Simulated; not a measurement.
**Sb2Au: further runs on the relaxed cell**

The task, for Sb2Au: relax it again with other functionals.

Computed with an electronic-structure code (DFT PBE, scalar-relativistic, plane waves, PAW, unless a step's input says otherwise).

1 further run of the same task is left out (set aside as unsound or not needed).

**1. The system as given**

The structure is cubic, space group Fm-3m (No. 225). The conventional cell has a = 6.881 Å, b = 6.881 Å, c = 6.881 Å, α = 90.00°, β = 90.00°, γ = 90.00°. Around Sb (site symmetry -43m) lie 4 Au at 2.98 Å. Au (site symmetry m-3m) is surrounded by 8 Sb at 2.98 Å.

Coordinates:

```xyz
3
Lattice="0.0000 3.4406 3.4406 3.4406 0.0000 3.4406 3.4406 3.4406 0.0000" Properties=species:S:1:pos:R:3 pbc="T T T"
Sb    1.7203    1.7203    1.7203
Sb    5.1610    5.1610    5.1610
Au    0.0000    0.0000    0.0000
```

This cell was relaxed beforehand with the same method: volume 27.15 Å³/atom, gap on the mesh none (metal).

**2. Relaxing with PBEsol**

Input file input.yaml:

```yaml
crystal:
  lattice:
    - [0.0, 3.4406337275, 3.4406337275]
    - [3.4406337275, 0.0, 3.4406337275]
    - [3.4406337275, 3.4406337275, 0.0]
  atoms:
    - { symbol: Sb, position: [0.25, 0.25, 0.25] }
    - { symbol: Sb, position: [0.75, 0.75, 0.75] }
    - { symbol: Au, position: [0.0, 0.0, 0.0] }
basis:
  ecutwfc: 420
kpoints:
  mp_grid: { grid: [10, 10, 10] }
hamiltonian:
  xc: pbesol
scf:
  occupations: { method: gaussian, width: 0.1 }
output:
  forces: true
  stress: true
  eigenvalues: true
relax:
  adjacent_minimum: "off"
  f_tol: 0.005
  max_steps: 50
  cell: { stress_tol: 0.05 }
```

Run with:

```sh
dft run input.yaml --threads 1 --pin off --max-ram 2560MiB --backend cpu --events-out ev --progress --plain --runs-dir out
```

Output:

```text
Warning: RAYON_NUM_THREADS=1 ignored (pool sized by the plan → 1); use --threads N
Engine: dft, aarch64-unknown-linux-gnu
Pseudopotentials: kind: paw
Pseudopotential: Sb, paw, valence charge 15, recommended cutoff 420 eV (normal), Sb.paw
Pseudopotential: Au, paw, valence charge 19, recommended cutoff 420 eV (normal), Au.paw
Functional definition: PBEsol
  exchange = pbesol_x
  correlation = pbesol_c
Crystal: 3 atoms, lattice volume = 81.460 Å³
Basis set: ecut = 420 eV, 1639 PW (Γ), exchange–correlation on 72×72×72 points (8 copies of the dense FFT grid, shifted against one another)
Bands: 30, of which v1, the nominal top of the filled ones, is band 25 counted from 1 (24 counted from 0)
Symmetry: 48 space group operations
Space group: Fm-3m (ITA 225), of the structure as read, at distance tolerance 4.3e-5 Å
k-points: 47 of 1000
Non-local potential: Sb, projectors of the file, l = 0: 2, l = 1: 2, l = 2: 2, l = 3: 2
Non-local potential: Au, projectors of the file, l = 0: 3, l = 1: 2, l = 2: 2, l = 3: 1
PAW form: soft (Blöchl's): semilocal exchange-correlation on the pseudo side does not see the compensation charge
PAW frozen core: Sb, regenerated for the run's functional, and the local potential with it (the file was generated under x = pbe(κ = 0.804, μ = 0.2195149727645171), c = pbe(β = 0.06672455060314922))
PAW frozen core: Au, regenerated for the run's functional, and the local potential with it (the file was generated under x = pbe(κ = 0.804, μ = 0.2195149727645171), c = pbe(β = 0.06672455060314922))
PAW one-centre angular grid: Sb, 590 points (default); XC on 64 Gauss nodes
PAW one-centre angular grid: Au, 590 points (default); XC on 64 Gauss nodes
Initial density: superposition of atomic densities (neutral atoms: chi_scale 0, normalization atom), corrected by the library's trained network
Initial wavefunctions: pseudopotential atomic-orbital guess
Functional: x = pbesol(κ = 0.804, μ = 0.12345679012345678), c = pbesol(β = 0.046)
SCF iter   1: F=—  HF=-25823.045070 eV  |F-HF|=—  |Δ(HF+E_count)|=         —  Δρ=5.20e-3  dr2=2.52e-2  ethr=1.77e-3  ⟨swp⟩=6.5  Hψ=5966  notcnv=0
preconditioner: auto → LDOS  [metal: Δε(μ)=0.023 eV  Ē_g=8.331 eV  σ=0.100 eV  W_gap=0.13  n_scr=14 (ndim 8)  ℏωp=18.9 eV  f_vac=0.050  D(μ)=2.04/eV (n_scr^D=14)  β→1.0]
SCF iter   2: F=—  HF=-25823.040885 eV  |F-HF|=—  |Δ(HF+E_count)|=   4.18e-3  Δρ=2.20e-3  dr2=2.82e-3  ethr=5.14e-5  ⟨swp⟩=3.0  Hψ=3050  notcnv=0
SCF iter   3: F=—  HF=-25823.039854 eV  |F-HF|=—  |Δ(HF+E_count)|=   1.03e-3  Δρ=5.84e-4  dr2=2.79e-4  ethr=5.76e-6  ⟨swp⟩=2.0  Hψ=2508  notcnv=0
SCF iter   4: F=—  HF=-25823.039784 eV  |F-HF|=—  |Δ(HF+E_count)|=   7.09e-5  Δρ=9.55e-5  dr2=9.78e-6  ethr=5.70e-7  ⟨swp⟩=2.9  Hψ=2630  notcnv=0
SCF iter   5: F=—  HF=-25823.039785 eV  |F-HF|=—  |Δ(HF+E_count)|=   1.14e-6  Δρ=1.15e-5  dr2=9.85e-8  ethr=1.99e-8  ⟨swp⟩=2.0  Hψ=1750  notcnv=0
SCF iter   6: F=-25823.039785 eV  HF=-25823.039785 eV  |F-HF|=8.59e-9  |Δ(HF+E_count)|=  5.64e-10  Δρ=3.53e-6  dr2=9.29e-9  ethr=2.01e-10  ⟨swp⟩=6.4  Hψ=6818  notcnv=0
SCF 1 converged in 6 iterations: F = -25823.039785 eV  dr2 = 9.29e-9
relax step   1: F+E_penalty+E_count = -25823.03978471 eV  Δ(F+E_penalty+E_count) = +0.000e0 eV  max|allowed force component| = 1.542e-17 eV/Å  Δτ_max = 0.0000 Å  P = -3.503 GPa  Ω = 81.460 Å³  (6 SCF iters, dr2 threshold 1.00e-7 eV, accepted)
Crystal: 3 atoms, lattice volume = 74.169 Å³
Basis set: ecut = 420 eV, 1459 PW (Γ), exchange–correlation on 72×72×72 points (8 copies of the dense FFT grid, shifted against one another)
Initial density: handed on by an earlier stage of this run
Initial wavefunctions: those handed on with the density
iter 1 solved again at ethr=3.16e-4 eV; its pass at ethr=3.10e-3 eV (dr2=1.55e-1 eV) is discarded
SCF iter   1: F=—  HF=-25823.076372 eV  |F-HF|=—  |Δ(HF+E_count)|=         —  Δρ=1.03e-2  dr2=1.56e-1  ethr=3.16e-4  ⟨swp⟩=1.0  Hψ=7029  notcnv=0
preconditioner: auto → LDOS  [metal: Δε(μ)=0.026 eV  Ē_g=8.804 eV  σ=0.100 eV  W_gap=0.15  n_scr=14 (ndim 8)  ℏωp=19.8 eV  f_vac=0.040  D(μ)=1.93/eV (n_scr^D=14)  β→1.0]
SCF iter   2: F=—  HF=-25823.040955 eV  |F-HF|=—  |Δ(HF+E_count)|=   3.54e-2  Δρ=3.00e-3  dr2=5.00e-3  ethr=3.16e-4  ⟨swp⟩=2.0  Hψ=2032  notcnv=0
SCF iter   3: F=—  HF=-25823.039797 eV  |F-HF|=—  |Δ(HF+E_count)|=   1.16e-3  Δρ=1.81e-3  dr2=2.25e-3  ethr=1.02e-5  ⟨swp⟩=2.0  Hψ=2930  notcnv=0
SCF iter   4: F=—  HF=-25823.039190 eV  |F-HF|=—  |Δ(HF+E_count)|=   6.07e-4  Δρ=1.67e-4  dr2=1.91e-5  ethr=4.59e-6  ⟨swp⟩=2.0  Hψ=2491  notcnv=0  defer=2
SCF iter   5: F=—  HF=-25823.039180 eV  |F-HF|=—  |Δ(HF+E_count)|=   9.71e-6  Δρ=4.06e-5  dr2=7.77e-7  ethr=3.89e-8  ⟨swp⟩=2.0  Hψ=2323  notcnv=0  defer=2
SCF iter   6: F=-25823.039180 eV  HF=-25823.039180 eV  |F-HF|=4.97e-8  |Δ(HF+E_count)|=   1.41e-7  Δρ=9.79e-6  dr2=8.28e-8  ethr=6.12e-10  ⟨swp⟩=7.4  Hψ=6454  notcnv=0
SCF 2 converged in 6 iterations: F = -25823.039180 eV  dr2 = 8.28e-8
relax step   2: F+E_penalty+E_count = -25823.03918018 eV  Δ(F+E_penalty+E_count) = +6.045e-4 eV  max|allowed force component| = 6.476e-17 eV/Å  Δτ_max = 0.0000 Å  P = +4.337 GPa  Ω = 74.169 Å³  energy of the carried Pulay correction = +1.660e-3 eV  (6 SCF iters, dr2 threshold 3.00e-7 eV, rejected (line search))
Crystal: 3 atoms, lattice volume = 78.033 Å³
Basis set: ecut = 420 eV, 1471 PW (Γ), exchange–correlation on 72×72×72 points (8 copies of the dense FFT grid, shifted against one another)
iter 1 solved again at ethr=9.90e-5 eV; its pass at ethr=3.10e-3 eV (dr2=4.85e-2 eV) is discarded
SCF iter   1: F=—  HF=-25823.095483 eV  |F-HF|=—  |Δ(HF+E_count)|=         —  Δρ=5.49e-3  dr2=4.90e-2  ethr=9.90e-5  ⟨swp⟩=1.0  Hψ=7030  notcnv=0
preconditioner: auto → LDOS  [metal: Δε(μ)=0.033 eV  Ē_g=8.694 eV  σ=0.100 eV  W_gap=0.19  n_scr=14 (ndim 8)  ℏωp=19.3 eV  f_vac=0.050  D(μ)=1.98/eV (n_scr^D=14)  β→1.0]
SCF iter   2: F=—  HF=-25823.083938 eV  |F-HF|=—  |Δ(HF+E_count)|=   1.15e-2  Δρ=1.69e-3  dr2=1.62e-3  ethr=9.90e-5  ⟨swp⟩=2.0  Hψ=1777  notcnv=0
SCF iter   3: F=—  HF=-25823.083631 eV  |F-HF|=—  |Δ(HF+E_count)|=   3.07e-4  Δρ=9.96e-4  dr2=7.37e-4  ethr=3.30e-6  ⟨swp⟩=2.0  Hψ=2571  notcnv=0
SCF iter   4: F=—  HF=-25823.083430 eV  |F-HF|=—  |Δ(HF+E_count)|=   2.01e-4  Δρ=1.00e-4  dr2=7.71e-6  ethr=1.50e-6  ⟨swp⟩=2.0  Hψ=2539  notcnv=0
SCF iter   5: F=—  HF=-25823.083412 eV  |F-HF|=—  |Δ(HF+E_count)|=   1.80e-5  Δρ=2.32e-5  dr2=2.73e-7  ethr=1.57e-8  ⟨swp⟩=3.0  Hψ=2610  notcnv=0
SCF iter   6: F=—  HF=-25823.083403 eV  |F-HF|=—  |Δ(HF+E_count)|=   8.22e-6  Δρ=5.87e-6  dr2=3.23e-8  ethr=5.56e-10  ⟨swp⟩=2.0  Hψ=2371  notcnv=0
SCF iter   7: F=—  HF=-25823.083403 eV  |F-HF|=—  |Δ(HF+E_count)|=   1.06e-8  Δρ=7.82e-7  dr2=5.93e-10  ethr=6.60e-11  ⟨swp⟩=2.0  Hψ=2370  notcnv=0
SCF iter   8: F=-25823.083403 eV  HF=-25823.083403 eV  |F-HF|=0.00e0  |Δ(HF+E_count)|=  1.46e-11  Δρ=7.69e-8  dr2=6.15e-12  ethr=1.00e-12  ⟨swp⟩=7.1  Hψ=6725  notcnv=0
SCF 3 converged in 8 iterations: F = -25823.083403 eV  dr2 = 6.15e-12
relax step   3: F+E_penalty+E_count = -25823.08340329 eV  Δ(F+E_penalty+E_count) = -4.362e-2 eV  max|allowed force component| = 1.908e-17 eV/Å  Δτ_max = 0.0000 Å  P = -0.363 GPa  Ω = 78.033 Å³  energy of the carried Pulay correction = +7.616e-4 eV  (8 SCF iters, accepted)
Crystal: 3 atoms, lattice volume = 77.655 Å³
iter 1 solved again at ethr=7.57e-7 eV; its pass at ethr=3.10e-3 eV (dr2=3.71e-4 eV) is discarded
SCF iter   1: F=—  HF=-25823.083986 eV  |F-HF|=—  |Δ(HF+E_count)|=         —  Δρ=5.31e-4  dr2=4.45e-4  ethr=7.57e-7  ⟨swp⟩=2.0  Hψ=6700  notcnv=0
preconditioner: auto → LDOS  [metal: Δε(μ)=0.026 eV  Ē_g=8.643 eV  σ=0.100 eV  W_gap=0.15  n_scr=14 (ndim 8)  ℏωp=19.3 eV  f_vac=0.046  D(μ)=1.98/eV (n_scr^D=14)  β→1.0]
SCF iter   2: F=—  HF=-25823.083891 eV  |F-HF|=—  |Δ(HF+E_count)|=   9.49e-5  Δρ=1.71e-4  dr2=1.65e-5  ethr=7.57e-7  ⟨swp⟩=2.0  Hψ=1801  notcnv=0
SCF iter   3: F=—  HF=-25823.083878 eV  |F-HF|=—  |Δ(HF+E_count)|=   1.30e-5  Δρ=1.01e-4  dr2=7.48e-6  ethr=3.36e-8  ⟨swp⟩=2.0  Hψ=2563  notcnv=0
SCF iter   4: F=-25823.083876 eV  HF=-25823.083876 eV  |F-HF|=2.32e-8  |Δ(HF+E_count)|=   1.99e-6  Δρ=8.98e-6  dr2=6.22e-8  ethr=6.12e-10  ⟨swp⟩=4.2  Hψ=6267  notcnv=0
SCF 4 converged in 4 iterations: F = -25823.083876 eV  dr2 = 6.22e-8
relax step   4: F+E_penalty+E_count = -25823.08387596 eV  Δ(F+E_penalty+E_count) = -4.727e-4 eV  max|allowed force component| = 4.279e-17 eV/Å  Δτ_max = 0.0000 Å  P = +0.037 GPa  Ω = 77.655 Å³  energy of the carried Pulay correction = +8.476e-4 eV  (4 SCF iters, dr2 threshold 3.00e-7 eV, accepted)
Initial wavefunctions: pseudopotential atomic-orbital guess (no wavefunctions were taken with the density)
iter 1 solved again at ethr=7.19e-8 eV; its pass at ethr=3.10e-3 eV (dr2=3.52e-5 eV) is discarded
SCF iter   1: F=—  HF=-25823.082954 eV  |F-HF|=—  |Δ(HF+E_count)|=         —  Δρ=6.66e-5  dr2=5.87e-7  ethr=7.19e-8  ⟨swp⟩=3.6  Hψ=9497  notcnv=0
preconditioner: auto → LDOS  [metal: Δε(μ)=0.029 eV  Ē_g=8.650 eV  σ=0.100 eV  W_gap=0.16  n_scr=14 (ndim 8)  ℏωp=19.3 eV  f_vac=0.047  D(μ)=1.98/eV (n_scr^D=14)  β→1.0]
SCF iter   2: F=—  HF=-25823.082955 eV  |F-HF|=—  |Δ(HF+E_count)|=   1.15e-6  Δρ=1.66e-5  dr2=1.42e-7  ethr=1.20e-9  ⟨swp⟩=2.0  Hψ=2560  notcnv=0
SCF iter   3: F=—  HF=-25823.082955 eV  |F-HF|=—  |Δ(HF+E_count)|=   4.59e-8  Δρ=3.93e-6  dr2=1.04e-8  ethr=2.90e-10  ⟨swp⟩=2.0  Hψ=2553  notcnv=0
SCF iter   4: F=—  HF=-25823.082955 eV  |F-HF|=—  |Δ(HF+E_count)|=   3.26e-9  Δρ=7.67e-7  dr2=4.97e-10  ethr=2.12e-11  ⟨swp⟩=2.0  Hψ=2515  notcnv=0
SCF iter   5: F=-25823.082955 eV  HF=-25823.082955 eV  |F-HF|=1.09e-11  |Δ(HF+E_count)|=  6.91e-11  Δρ=1.53e-7  dr2=2.06e-11  ethr=1.00e-12  ⟨swp⟩=5.0  Hψ=7050  notcnv=0
SCF 5 converged in 5 iterations: F = -25823.082955 eV  dr2 = 2.06e-11
relax step   5: F+E_penalty+E_count = -25823.08295475 eV  Δ(F+E_penalty+E_count) = +9.212e-4 eV  max|allowed force component| = 1.110e-16 eV/Å  Δτ_max = 0.0000 Å  P = +0.042 GPa  Ω = 77.655 Å³  stress off target by 4.21e-2 GPa  SCF on the basis re-selected at this cell (its energy is not comparable with the rows above)  (5 SCF iters)
basis re-selected at this cell: Δ(F+E_penalty+E_count) = +9.212e-4 eV, ΔP = +0.005 GPa vs the last step (what re-selecting the basis moved, of the pressure what is left beyond the Pulay correction that the steps carried, after the strain that the cell walked since its last selection, with what the two solves' SCF thresholds leave and, on support functions, any second-order correction that the steps lacked; it is no measure of the basis error at this ecutwfc). This SCF's stress stands 4.21e-2 GPa from its target on what of the cell is left free (relax.cell.stress_tol is 5.00e-2 GPa) and its largest allowed force component is 1.11e-16 eV/Å (relax.f_tol is 5.00e-3 eV/Å): within both
SCF converged after 5 iterations
Free energy (F): -25823.082955 eV
Harris-Foulkes:  -25823.082955 eV  (|F-HF|=1.09e-11)
Internal energy: -25823.073061 eV  (E = F + TS)
E sigma→0 (E₀):  -25823.078008 eV
Entropy (-TS):   -0.009894 eV (-3.298 meV/atom)
Fermi energy:    12.529077 eV
--- Per-component energies (eV) ---
  E_band       = -649.229660
  E_kinetic    = 1018.782156
  E_local      = -5614.654349  (includes V_loc(G=0)·N_el)
  E_nonlocal   = 802.635133
  E_hartree    = 2479.792439
  E_xc         = -502.330940
  E_vxc        = -468.736514  (∫ρ·V_xc dr)
  E_paw        = -18562.044946  (= ΣΔE_a)
  E_vpaw       = -1346.842199  (= ΣTr[D̂ρ^β])
  E_aug_tail   = 0.001352  (compensation charges beyond the density's cutoff)
  E_ewald      = -5446.227099
  E_core_change = 0.973193  (= ΣΔE_core)
  E_smearing   = -0.009894  (= −TS)
  E_closure    = 0.000000  (closes the sum)
  Σ components = -25823.082955   (vs F -25823.082955, Δ=0.00e0)
--- Forces (eV/Å), atoms counted from 1 ---
  atom   1  Sb     0.00000000    -0.00000000    -0.00000000
  atom   2  Sb     0.00000000     0.00000000     0.00000000
  atom   3  Au    -0.00000000     0.00000000    -0.00000000
  max |Σ_I F_I| component: 4.16e-17 eV/Å
--- Stress (GPa, compression-positive) ---
        0.042058      -0.000000      -0.000000
       -0.000000       0.042058       0.000000
       -0.000000       0.000000       0.042058
  P = ⅓ Tr σ = 0.0421 GPa (0.421 kbar)
--- Band table (eV; the first three rows and the last of 47) ---
  k-point 0: bands = ["-94.0289", "-45.4098", "-45.4098", "-45.4098", "-16.9605", "-16.9605", "-16.9271", "-16.9271", "-16.9271", "-16.8900", "-16.8900", "-16.8900", "-16.8548", "-16.8548", "-0.0306", "5.6428", "6.2816", "6.2816", "6.2816", "7.4949", "7.4949", "12.2761", "12.2761", "12.2761", "13.1307", "13.1307", "13.1307", "13.8539", "15.2359", "15.2359"]
  k-point 1: bands = ["-94.0289", "-45.4098", "-45.4098", "-45.4098", "-16.9579", "-16.9579", "-16.9265", "-16.9262", "-16.9262", "-16.8909", "-16.8909", "-16.8908", "-16.8574", "-16.8574", "0.0638", "5.0644", "6.3183", "6.3183", "6.8847", "7.4819", "7.4819", "11.2985", "12.0024", "12.0024", "12.7760", "13.1591", "13.1591", "14.6108", "15.4669", "15.4669"]
  k-point 2: bands = ["-94.0289", "-45.4098", "-45.4098", "-45.4098", "-16.9505", "-16.9505", "-16.9244", "-16.9234", "-16.9234", "-16.8934", "-16.8934", "-16.8931", "-16.8650", "-16.8650", "0.3419", "4.3084", "6.4150", "6.4150", "7.4575", "7.4575", "7.6187", "9.9939", "11.4687", "11.4687", "12.3788", "13.0800", "13.0800", "14.9063", "16.1215", "16.1215"]
  k-point 46: bands = ["-94.0289", "-45.4099", "-45.4098", "-45.4098", "-16.9422", "-16.9320", "-16.9238", "-16.9157", "-16.9076", "-16.9076", "-16.9009", "-16.8945", "-16.8843", "-16.8728", "2.4018", "2.7172", "5.6427", "6.6104", "7.2038", "7.3378", "7.5311", "7.6163", "8.7090", "11.0611", "12.8202", "14.3272", "15.6693", "16.6733", "16.7405", "19.8316"]
--- Relaxed structure (4 steps of the walk, 3 accepted, 1 SCFs on fresh bases) ---
  F+E_penalty+E_count = -25823.08295475 eV   max|allowed force component| = 1.110e-16 eV/Å   (the final SCF, on the basis selected at the relaxed cell)
  cell:  # Å, volume = 77.6548 Å³
    - [1.7833802115134568e-34, 3.3862013875391885, 3.3862013875391885]
    - [3.3862013875391885, -4.139989776727667e-34, 3.3862013875391885]
    - [3.3862013875391885, 3.3862013875391885, 2.101840963569431e-34]
  atoms:
    - { symbol: Sb, position: [0.25, 0.25, 0.25] }
    - { symbol: Sb, position: [0.75, 0.75, 0.75] }
    - { symbol: Au, position: [5.442113397339184e-36, -1.4771450649920634e-35, -3.3409558876152446e-51] }
```

Wall time 40 s (1 thread of Arm Neoverse V1, shared host); peak memory 0.42 GiB.

The steps of the relaxation:

```
step  energy from step 1 (eV/cell)  largest force component (eV/Å)  pressure (GPa)  volume (Å³)
   1                        0.0000                          0.0000           -3.50        81.46
   2                        0.0006                          0.0000            4.34        74.17
   3                       -0.0436                          0.0000           -0.36        78.03
   4                       -0.0441                          0.0000            0.04        77.65
   5                       -0.0432                          0.0000            0.04        77.65
```

Step 1 is the start. Step 5 repeats the geometry before it on a plane-wave basis chosen anew for that cell, so its energy need not be comparable with the rows above. Step 2 was tried and not accepted.

Lengths and angles in the start's conventional setting:

|  | before | after | change |
| --- | --- | --- | --- |
| a (Å) | 6.881 | 6.772 | -1.6 % |
| b (Å) | 6.881 | 6.772 | -1.6 % |
| c (Å) | 6.881 | 6.772 | -1.6 % |
| volume (Å³/atom) | 27.15 | 25.88 | -4.7 % |
| shortest distance (Å) | 2.980 | 2.933 | -1.6 % |
| space group (0.01 Å) | Fm-3m | Fm-3m | same |

Forces and stress were held to the start's 48 operations: a distortion of lower symmetry was not tested.

[end of part 1 of 2]
